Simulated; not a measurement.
# Ca3P2: a jump into a vacancy on the Ca sites, part 2 of 3

This session takes Ca3P2 and sets out to find the energy that an atom of Ca needs to jump into a neighbouring vacancy.

DFT PBEsol, scalar-relativistic, plane waves, PAW.

## (6) Half-way on the straight line, unrelaxed

Input file input.yaml:

```yaml
crystal:
  lattice:
    - [-5.242183538, 5.242183538, 5.242183538]
    - [5.242183538, -5.242183538, 5.242183538]
    - [5.242183538, 5.242183538, -5.242183538]
  atoms:
    - { symbol: Ca, position: [-0.0236778209, 0.2226662075, 0.7463440285] }
    - { symbol: Ca, position: [-0.0236778209, 0.7299781506, 0.2536559715] }
    - { symbol: Ca, position: [0.5236778209, 0.2773337925, 0.2536559715] }
    - { symbol: Ca, position: [0.2809898555, 0.5000009965, 0.2336352101] }
    - { symbol: Ca, position: [0.7263220875, -9.965e-07, 0.2736767329] }
    - { symbol: Ca, position: [0.7663657863, 0.5000009965, 0.7190111409] }
    - { symbol: Ca, position: [0.2263222706, -9.965e-07, 0.773676916] }
    - { symbol: Ca, position: [0.402333884, 0.500001088, 0.597667204] }
    - { symbol: Ca, position: [0.7463439369, 0.7226671125, 0.4763231755] }
    - { symbol: Ca, position: [0.7463439369, 0.2700207614, 0.0236768245] }
    - { symbol: Ca, position: [0.2536560631, 0.7773328875, 0.0236768245] }
    - { symbol: P, position: [0.5269010427, 7.702e-07, 0.473098187] }
    - { symbol: P, position: [-0.0807046686, 0.4999992298, 0.473098187] }
    - { symbol: P, position: [0.0269025832, 7.702e-07, -0.0269002725] }
    - { symbol: P, position: [0.5269010427, 0.4999992298, 0.0807038984] }
    - { symbol: P, position: [0.4817455757, 0.5000021214, 0.5182565457] }
    - { symbol: P, position: [0.0182544243, 0.0182544243, 0.5] }
    - { symbol: P, position: [0.0, 0.5, 0.0] }
    - { symbol: P, position: [0.5, -0.0182565457, -0.0182565457] }
basis:
  ecutwfc: 420
kpoints:
  mp_grid: { grid: [4, 4, 4] }
hamiltonian:
  xc: pbesol
scf:
  occupations: { method: gaussian, width: 0.05 }
output:
  forces: true
  stress: true
  eigenvalues: true
  write_density: true
  write_potential: true
  elf: true
  volumetric_format: npy
```

On the command line:

```console
$ dft run input.yaml --threads 4 --pin off --max-ram 9216MiB --backend cpu --events-out ev --progress --plain --runs-dir out
```

The program printed:

```text
Warning: the atoms were moved onto the symmetric positions of the space group found under crystal.symmetry.tolerance 1.0e-5 (fractional; no operation is sought that the atoms, as they stand in a round, miss by more than twice it, and no atom is moved by as much as it), and the run uses the moved positions. Before a round's move an operation carried an atom to 3.15e-5 Å from where it should land, the largest such distance. Atom 15 (counting from 0) moved farthest, by 1.57e-5 Å; the longest move in fractions of the cell, of whichever atom, is 0.25 of the tolerance, in 1 round. To run the atoms as typed, lower crystal.symmetry.tolerance until the operations that they miss are no longer found, or set crystal.symmetry.detect: false (a key that needs symmetry detection or time reversal refuses this as the deck is read). The positions used, in the order of the run's atom list: position: [-0.023677322699999972, 0.22266666000000002, 0.7463439827]; position: [-0.023677322699999972, 0.7299786946, 0.25365601730000004]; position: [0.5236773227, 0.27733334, 0.2536560173]; position: [0.2809893573, 0.5, 0.2336347119]; position: [0.7263226773, -3.924748336926482e-17, 0.2736773227]; position: [0.7663652881, 0.5, 0.7190106427]; position: [0.22632267730000005, -3.924748336926482e-17, 0.7736773227]; position: [0.40233334, 0.5, 0.59766666]; position: [0.7463439827, 0.72266666, 0.4763226773]; position: [0.7463439827, 0.27002130539999997, 0.023677322699999996]; position: [0.2536560173, 0.77733334, 0.023677322700000038]; position: [0.5269014278499999, -2.8873235589530963e-19, 0.47309857215]; position: [-0.0807042835, 0.5, 0.47309857215]; position: [0.02690142785000002, -2.8873235589530963e-19, -0.026901427850000003]; position: [0.5269014278499999, 0.5, 0.08070428350000003]; position: [0.481744515, 0.5, 0.5182554850000001]; position: [0.01825548500000001, 0.018255485000000005, 0.5]; position: [-2.0086271831351417e-18, 0.5, 3.6520494180072135e-19]; position: [0.5, -0.018255485000000002, -0.018255485000000002];
Warning: RAYON_NUM_THREADS=4 ignored (pool sized by the plan → 4); use --threads N
Engine: dft, aarch64-unknown-linux-gnu
Pseudopotentials: kind: paw
Pseudopotential: Ca, paw, valence charge 10, recommended cutoff 420 eV (normal), Ca.paw
Pseudopotential: P, paw, valence charge 5, recommended cutoff 420 eV (normal), P.paw
Functional definition: PBEsol
  exchange = pbesol_x
  correlation = pbesol_c
Crystal: 19 atoms, lattice volume = 576.231 Å³
Basis set: ecut = 420 eV, 11297 PW (Γ), exchange–correlation on 128×128×128 points (8 copies of the dense FFT grid, shifted against one another)
Bands: 94, of which v1, the nominal top of the filled ones, is band 75 counted from 1 (74 counted from 0)
Symmetry: 4 space group operations
Space group: Fmm2 (ITA 42), of the structure as read, at distance tolerance 8.3e-5 Å
k-points: 18 of 64 (time reversal used)
Non-local potential: Ca, projectors of the file, l = 0: 3, l = 1: 2, l = 2: 2
Non-local potential: P, projectors of the file, l = 0: 2, l = 1: 2, l = 2: 2
PAW form: soft (Blöchl's): semilocal exchange-correlation on the pseudo side does not see the compensation charge
PAW frozen core: Ca, regenerated for the run's functional, and the local potential with it (the file was generated under x = pbe(κ = 0.804, μ = 0.2195149727645171), c = pbe(β = 0.06672455060314922))
PAW frozen core: P, regenerated for the run's functional, and the local potential with it (the file was generated under x = pbe(κ = 0.804, μ = 0.2195149727645171), c = pbe(β = 0.06672455060314922))
PAW one-centre angular grid: Ca, 110 points (default); XC on 64 Gauss nodes
PAW one-centre angular grid: P, 110 points (default); XC on 64 Gauss nodes
Initial density: superposition of atomic densities (neutral atoms: chi_scale 0, normalization atom), corrected by the library's trained network
Initial wavefunctions: pseudopotential atomic-orbital guess
Functional: x = pbesol(κ = 0.804, μ = 0.12345679012345678), c = pbesol(β = 0.046)
SCF iter   1: F=—  HF=-26445.979672 eV  |F-HF|=—  |Δ(HF+E_count)|=         —  Δρ=4.63e-1  dr2=3.04e3  ethr=1.77e-3  ⟨swp⟩=26.4  Hψ=25061  notcnv=0  defer=91
preconditioner: auto → LDOS  [metal: Δε(μ)=0.027 eV  Ē_g=6.979 eV  σ=0.050 eV  W_gap=0.28  n_scr=86 (ndim 8)  ℏωp=13.5 eV  f_vac=0.221  D(μ)=4.86/eV (n_scr^D=18)  β→1.0]
SCF iter   2: F=—  HF=-27598.095863 eV  |F-HF|=—  |Δ(HF+E_count)|=    1.15e3  Δρ=5.52e-1  dr2=5.38e3  ethr=1.77e-3  ⟨swp⟩=24.5  Hψ=32551  notcnv=0  defer=274
SCF iter   3: F=—  HF=-26000.567121 eV  |F-HF|=—  |Δ(HF+E_count)|=    1.60e3  Δρ=2.97e-1  dr2=1.21e3  ethr=1.77e-3  ⟨swp⟩=18.8  Hψ=18209  notcnv=1  defer=267
SCF iter   4: F=—  HF=-25652.672981 eV  |F-HF|=—  |Δ(HF+E_count)|=    3.48e2  Δρ=9.34e-2  dr2=8.38e1  ethr=1.77e-3  ⟨swp⟩=15.1  Hψ=12948  notcnv=0  defer=245
SCF iter   5: F=—  HF=-25639.454841 eV  |F-HF|=—  |Δ(HF+E_count)|=    1.32e1  Δρ=5.91e-2  dr2=9.41e1  ethr=1.77e-3  ⟨swp⟩=12.9  Hψ=7967  notcnv=0  defer=275
SCF iter   6: F=—  HF=-25623.783879 eV  |F-HF|=—  |Δ(HF+E_count)|=    1.57e1  Δρ=2.33e-2  dr2=1.12e1  ethr=1.77e-3  ⟨swp⟩=14.4  Hψ=9624  notcnv=0  defer=278
SCF iter   7: F=—  HF=-25621.983236 eV  |F-HF|=—  |Δ(HF+E_count)|=    1.80e0  Δρ=1.51e-2  dr2=4.39e0  ethr=1.77e-3  ⟨swp⟩=10.4  Hψ=5851  notcnv=0  defer=283
SCF iter   8: F=—  HF=-25621.498177 eV  |F-HF|=—  |Δ(HF+E_count)|=   4.85e-1  Δρ=1.06e-2  dr2=2.63e0  ethr=1.77e-3  ⟨swp⟩=7.0  Hψ=3112  notcnv=0  defer=242
SCF iter   9: F=—  HF=-25621.418389 eV  |F-HF|=—  |Δ(HF+E_count)|=   7.98e-2  Δρ=8.30e-3  dr2=1.54e0  ethr=1.75e-3  ⟨swp⟩=7.1  Hψ=2679  notcnv=0  defer=233
SCF iter  10: F=—  HF=-25621.304709 eV  |F-HF|=—  |Δ(HF+E_count)|=   1.14e-1  Δρ=4.06e-3  dr2=3.92e-1  ethr=1.03e-3  ⟨swp⟩=4.9  Hψ=2583  notcnv=0  defer=217
SCF iter  11: F=—  HF=-25621.286051 eV  |F-HF|=—  |Δ(HF+E_count)|=   1.87e-2  Δρ=3.06e-3  dr2=2.26e-1  ethr=2.61e-4  ⟨swp⟩=7.9  Hψ=3080  notcnv=0  defer=236
SCF iter  12: F=—  HF=-25621.273408 eV  |F-HF|=—  |Δ(HF+E_count)|=   1.26e-2  Δρ=1.68e-3  dr2=7.51e-2  ethr=1.51e-4  ⟨swp⟩=3.2  Hψ=2119  notcnv=0  defer=219
SCF iter  13: F=—  HF=-25621.268736 eV  |F-HF|=—  |Δ(HF+E_count)|=   4.67e-3  Δρ=4.53e-4  dr2=4.76e-3  ethr=5.01e-5  ⟨swp⟩=3.5  Hψ=1989  notcnv=0  defer=216
SCF iter  14: F=—  HF=-25621.268292 eV  |F-HF|=—  |Δ(HF+E_count)|=   4.44e-4  Δρ=1.11e-4  dr2=2.56e-4  ethr=3.18e-6  ⟨swp⟩=3.2  Hψ=2223  notcnv=0  defer=215
SCF iter  15: F=—  HF=-25621.268274 eV  |F-HF|=—  |Δ(HF+E_count)|=   1.84e-5  Δρ=5.04e-5  dr2=4.73e-5  ethr=1.71e-7  ⟨swp⟩=4.6  Hψ=2744  notcnv=0  defer=214
SCF iter  16: F=—  HF=-25621.267361 eV  |F-HF|=—  |Δ(HF+E_count)|=   9.13e-4  Δρ=1.86e-5  dr2=6.31e-6  ethr=3.16e-8  ⟨swp⟩=3.3  Hψ=2962  notcnv=0  defer=213
SCF iter  17: F=—  HF=-25621.267361 eV  |F-HF|=—  |Δ(HF+E_count)|=   5.50e-7  Δρ=9.53e-6  dr2=1.12e-6  ethr=4.21e-9  ⟨swp⟩=3.2  Hψ=2445  notcnv=0  defer=213
SCF iter  18: F=—  HF=-25621.267361 eV  |F-HF|=—  |Δ(HF+E_count)|=   3.39e-8  Δρ=4.75e-6  dr2=2.33e-7  ethr=7.45e-10  ⟨swp⟩=2.8  Hψ=2530  notcnv=0  defer=213
SCF iter  19: F=-25621.267361 eV  HF=-25621.267361 eV  |F-HF|=1.52e-8  |Δ(HF+E_count)|=   2.47e-9  Δρ=1.74e-6  dr2=2.79e-8  ethr=6.67e-11  ⟨swp⟩=41.8  Hψ=23495  notcnv=0
SCF 1 converged in 19 iterations: F = -25621.267361 eV  dr2 = 2.79e-8
SCF converged after 19 iterations
Free energy (F): -25621.267361 eV
Harris-Foulkes:  -25621.267361 eV  (|F-HF|=1.52e-8)
Internal energy: -25621.248526 eV  (E = F + TS)
E sigma→0 (E₀):  -25621.257943 eV
Entropy (-TS):   -0.018834 eV (-0.991 meV/atom)
Fermi energy:    4.586475 eV
--- Per-component energies (eV) ---
  E_band       = -1833.055748
  E_kinetic    = 3664.752161
  E_local      = -11368.287496  (includes V_loc(G=0)·N_el)
  E_nonlocal   = 1013.841490
  E_hartree    = 4001.596400
  E_xc         = -1984.921373
  E_vxc        = -2361.889283  (∫ρ·V_xc dr)
  E_paw        = -13649.137780  (= ΣΔE_a)
  E_vpaw       = -784.667579  (= ΣTr[D̂ρ^β])
  E_aug_tail   = -0.000044  (compensation charges beyond the density's cutoff)
  E_ewald      = -7300.767391
  E_core_change = 1.675506  (= ΣΔE_core)
  E_smearing   = -0.018834  (= −TS)
  E_closure    = 0.000000  (closes the sum)
  Σ components = -25621.267361   (vs F -25621.267361, Δ=0.00e0)
--- Forces (eV/Å), atoms counted from 1 ---
  atom   1  Ca    -0.00309667     0.00000000    -0.51988174
  atom   2  Ca     0.13824140     0.00000000     0.02739424
  atom   3  Ca    -1.07201495     0.00000000    -0.61074734
  atom   4  Ca    -0.49689019    -1.43466581     0.49689019
  atom   5  Ca    -0.06665914     0.00000000     0.06665914
  atom   6  Ca    -0.49689019     1.43466581     0.49689019
  atom   7  Ca    -0.06665914     0.00000000     0.06665914
  atom   8  Ca   111.84364564     0.00000000  -111.84364564
  atom   9  Ca     0.61074734     0.00000000     1.07201495
  atom  10  Ca    -0.02739424     0.00000000    -0.13824140
  atom  11  Ca     0.51988174     0.00000000     0.00309667
  atom  12  P     -0.33245712     0.00000000     0.33245712
  atom  13  P      0.19067191    -0.22281615    -0.19067191
  atom  14  P     -0.33245712     0.00000000     0.33245712
  atom  15  P      0.19067191     0.22281615    -0.19067191
  atom  16  P   -110.22675129     0.00000000   110.22675129
  atom  17  P     -0.03731431     0.00000000     0.31095497
  atom  18  P     -0.02425825     0.00000000     0.02425825
  atom  19  P     -0.31095497    -0.00000000     0.03731431
  max |Σ_I F_I| component: 6.24e-5 eV/Å
--- Stress (GPa, compression-positive) ---
       24.084998       0.000000     -26.689921
        0.000000       1.524260       0.000000
      -26.689921       0.000000      24.084998
  P = ⅓ Tr σ = 16.5648 GPa (165.648 kbar)
--- Band table (eV; the first three rows and the last of 18) ---
  k-point 0: bands = ["-40.0785", "-36.0215", "-36.0213", "-35.7473", "-35.7330", "-35.5833", "-35.5815", "-35.5468", "-35.5256", "-35.2783", "-35.2780", "-21.1589", "-20.0810", "-20.0661", "-17.2711", "-17.2200", "-17.1679", "-17.1657", "-17.1331", "-17.1280", "-16.9443", "-16.9363", "-16.9071", "-16.9061", "-16.8897", "-16.7887", "-16.7884", "-16.7490", "-16.7385", "-16.7337", "-16.7285", "-16.7243", "-16.7067", "-16.6743", "-16.6725", "-16.6703", "-16.6422", "-16.5420", "-16.4597", "-16.4582", "-16.4019", "-16.3970", "-16.3623", "-16.3574", "-4.6909", "-4.0967", "-3.8368", "-3.5980", "-3.5637", "-3.4976", "-3.2777", "-3.2628", "0.5418", "0.8208", "1.9352", "1.9621", "2.3137", "2.3213", "2.5935", "2.7194", "3.4051", "3.5564", "3.5647", "3.6668", "3.7160", "3.8346", "3.8677", "3.9450", "3.9715", "4.1806", "4.3322", "4.4313", "4.5735", "4.6294", "4.6710", "4.7346", "5.2452", "5.5976", "6.0414", "6.1837", "6.3735", "6.4881", "6.5775", "6.5982", "6.6253", "6.7530", "7.0069", "7.1279", "7.2613", "7.3954", "7.4177", "7.4883", "7.5830", "7.7493"]
  k-point 1: bands = ["-40.0785", "-36.0215", "-36.0213", "-35.7473", "-35.7330", "-35.5832", "-35.5816", "-35.5468", "-35.5257", "-35.2783", "-35.2780", "-21.1589", "-20.0810", "-20.0661", "-17.2680", "-17.2250", "-17.1675", "-17.1659", "-17.1333", "-17.1281", "-16.9439", "-16.9328", "-16.9080", "-16.9058", "-16.8899", "-16.7890", "-16.7859", "-16.7481", "-16.7421", "-16.7402", "-16.7310", "-16.7198", "-16.7018", "-16.6788", "-16.6696", "-16.6662", "-16.6447", "-16.5407", "-16.4603", "-16.4587", "-16.4010", "-16.3976", "-16.3628", "-16.3588", "-4.6145", "-4.1623", "-3.8159", "-3.6356", "-3.5893", "-3.4998", "-3.2789", "-3.2697", "0.5893", "0.8280", "2.0132", "2.1175", "2.3468", "2.4956", "2.7183", "2.8165", "3.2617", "3.3830", "3.4799", "3.5612", "3.6494", "3.7893", "3.8330", "3.8841", "3.9759", "4.1169", "4.1702", "4.2636", "4.4139", "4.5278", "4.6054", "4.6955", "5.3030", "5.6918", "6.0007", "6.1557", "6.4187", "6.5344", "6.6628", "6.7214", "6.8592", "6.9527", "7.1482", "7.1921", "7.2752", "7.4026", "7.4698", "7.5015", "7.6643", "7.7831"]
  k-point 2: bands = ["-40.0785", "-36.0215", "-36.0214", "-35.7473", "-35.7330", "-35.5831", "-35.5817", "-35.5467", "-35.5257", "-35.2782", "-35.2781", "-21.1589", "-20.0810", "-20.0661", "-17.2641", "-17.2308", "-17.1670", "-17.1663", "-17.1336", "-17.1282", "-16.9437", "-16.9278", "-16.9092", "-16.9056", "-16.8901", "-16.7895", "-16.7838", "-16.7488", "-16.7456", "-16.7451", "-16.7292", "-16.7211", "-16.6919", "-16.6848", "-16.6657", "-16.6648", "-16.6478", "-16.5395", "-16.4608", "-16.4591", "-16.3994", "-16.3988", "-16.3626", "-16.3608", "-4.4945", "-4.2714", "-3.7676", "-3.7228", "-3.5950", "-3.5003", "-3.2791", "-3.2764", "0.6369", "0.8356", "2.0951", "2.2750", "2.5407", "2.7462", "2.8155", "2.9064", "3.1064", "3.2021", "3.3185", "3.4098", "3.5815", "3.6486", "3.7804", "3.8225", "3.8549", "3.9759", "4.0964", "4.2156", "4.3858", "4.4735", "4.5238", "4.6556", "5.3529", "5.7611", "5.9513", "6.0647", "6.4653", "6.6484", "6.7832", "6.8192", "6.9861", "7.0736", "7.1854", "7.3176", "7.3797", "7.4676", "7.4914", "7.6357", "7.7203", "7.7849"]
  k-point 17: bands = ["-40.0785", "-36.0215", "-36.0213", "-35.7473", "-35.7331", "-35.5830", "-35.5818", "-35.5466", "-35.5258", "-35.2783", "-35.2780", "-21.1589", "-20.0810", "-20.0661", "-17.2772", "-17.2196", "-17.1678", "-17.1650", "-17.1357", "-17.1273", "-16.9440", "-16.9233", "-16.9064", "-16.9061", "-16.8906", "-16.7923", "-16.7807", "-16.7488", "-16.7410", "-16.7382", "-16.7315", "-16.7271", "-16.7076", "-16.6737", "-16.6672", "-16.6592", "-16.6542", "-16.5342", "-16.4651", "-16.4571", "-16.4003", "-16.3973", "-16.3651", "-16.3618", "-4.5525", "-4.1980", "-3.9076", "-3.6568", "-3.5290", "-3.4455", "-3.3177", "-3.2755", "0.5564", "0.8584", "2.1258", "2.2303", "2.5209", "2.7185", "2.7932", "3.0045", "3.1795", "3.2822", "3.4358", "3.4572", "3.5732", "3.5882", "3.7804", "3.7812", "3.9130", "3.9858", "4.1517", "4.2005", "4.2338", "4.2680", "4.2768", "4.5325", "5.4621", "5.7656", "5.9561", "6.0068", "6.6446", "6.7137", "6.7199", "6.7637", "6.8966", "7.0704", "7.3258", "7.4803", "7.5305", "7.5365", "7.6343", "7.7028", "7.7449", "7.8620"]
```

Wall time 1.7 min (4 threads of Arm Neoverse V2, shared host); peak memory 1.7 GiB.

Density in a lattice plane of the grid's cell (edges 9.08 and 9.08 Å, at 0.500 of the third edge), which holds Ca and P.

Values in e/Å³, 12 rows by 12 columns:
```
0.68 0.28 0.06 0.03 0.05 0.11 0.13 0.06 0.03 0.04 0.18 0.60
0.15 0.06 0.02 0.01 0.02 0.03 0.03 0.03 0.03 0.24 0.41 0.21
0.05 0.03 0.01 0.01 0.01 0.08 0.08 0.07 0.35 5.13 2.93 0.10
0.09 0.05 0.02 0.01 0.30 3.01 0.73 0.27 0.84 4.29 0.77 0.10
0.39 0.11 0.03 0.08 3.01 6.98 1.39 0.64 0.19 0.18 0.20 0.43
0.66 0.13 0.03 0.08 0.73 1.39 0.21 0.46 0.11 0.16 0.56 0.18
0.38 0.06 0.03 0.07 0.27 0.64 0.46 0.16 0.09 0.19 0.63 0.55
0.09 0.03 0.03 0.35 0.84 0.19 0.11 0.09 0.08 0.12 0.25 0.24
0.04 0.04 0.24 5.13 4.29 0.18 0.16 0.19 0.12 0.07 0.07 0.06
0.15 0.18 0.41 2.93 0.77 0.20 0.56 0.63 0.25 0.07 0.05 0.08
0.68 0.60 0.21 0.10 0.10 0.43 0.18 0.55 0.24 0.06 0.08 0.30
0.03 0.68 0.15 0.05 0.09 0.39 0.66 0.38 0.09 0.04 0.15 0.68
```
Columns run along the first of these edges and rows up along the second, over one cell in 12 and 12 even steps from the bottom left corner. Atoms in the plane (fractional): Ca at (0.28, 0.23), Ca at (0.77, 0.72), Ca at (0.40, 0.60), P at (0.92, 0.47), P at (0.53, 0.08), P at (0.48, 0.52), P at (1.00, 0.00).

ELF in the same plane.

Values, 12 rows by 12 columns:
```
0.79 0.82 0.43 0.13 0.50 0.74 0.74 0.51 0.16 0.16 0.63 0.83
0.70 0.43 0.09 0.06 0.17 0.18 0.15 0.17 0.03 0.27 0.26 0.34
0.16 0.13 0.06 0.02 0.01 0.11 0.10 0.21 0.37 0.83 0.85 0.05
0.61 0.50 0.17 0.01 0.18 0.85 0.36 0.56 0.51 0.85 0.55 0.25
0.87 0.74 0.18 0.11 0.85 0.75 0.34 0.86 0.10 0.11 0.46 0.84
0.81 0.74 0.15 0.10 0.36 0.34 0.00 0.80 0.33 0.66 0.82 0.00
0.84 0.51 0.17 0.21 0.56 0.86 0.80 0.47 0.17 0.67 0.78 0.41
0.55 0.16 0.03 0.37 0.51 0.10 0.33 0.17 0.09 0.43 0.76 0.80
0.15 0.16 0.27 0.83 0.85 0.11 0.66 0.67 0.43 0.23 0.33 0.23
0.70 0.63 0.26 0.85 0.55 0.46 0.82 0.78 0.76 0.33 0.05 0.20
0.79 0.83 0.34 0.05 0.25 0.84 0.00 0.41 0.80 0.23 0.20 0.80
0.02 0.79 0.70 0.16 0.61 0.87 0.81 0.84 0.55 0.15 0.70 0.79
```
Columns run along the first of these edges and rows up along the second, over one cell in 12 and 12 even steps from the bottom left corner. Atoms in the plane (fractional): Ca at (0.28, 0.23), Ca at (0.77, 0.72), Ca at (0.40, 0.60), P at (0.92, 0.47), P at (0.53, 0.08), P at (0.48, 0.52), P at (1.00, 0.00).

Both are smooth fields of the valence electrons: close to the nuclei they are not physical.

Outside the cores ELF peaks at 0.89 beside P, off the lines to its neighbours, 0.9 Å from P; 0.89 in the shell around P, 0.9 Å from P; 0.82 beside Ca, off the lines to its neighbours, 0.6 Å from Ca.

(Continued in part 3 of 3.)
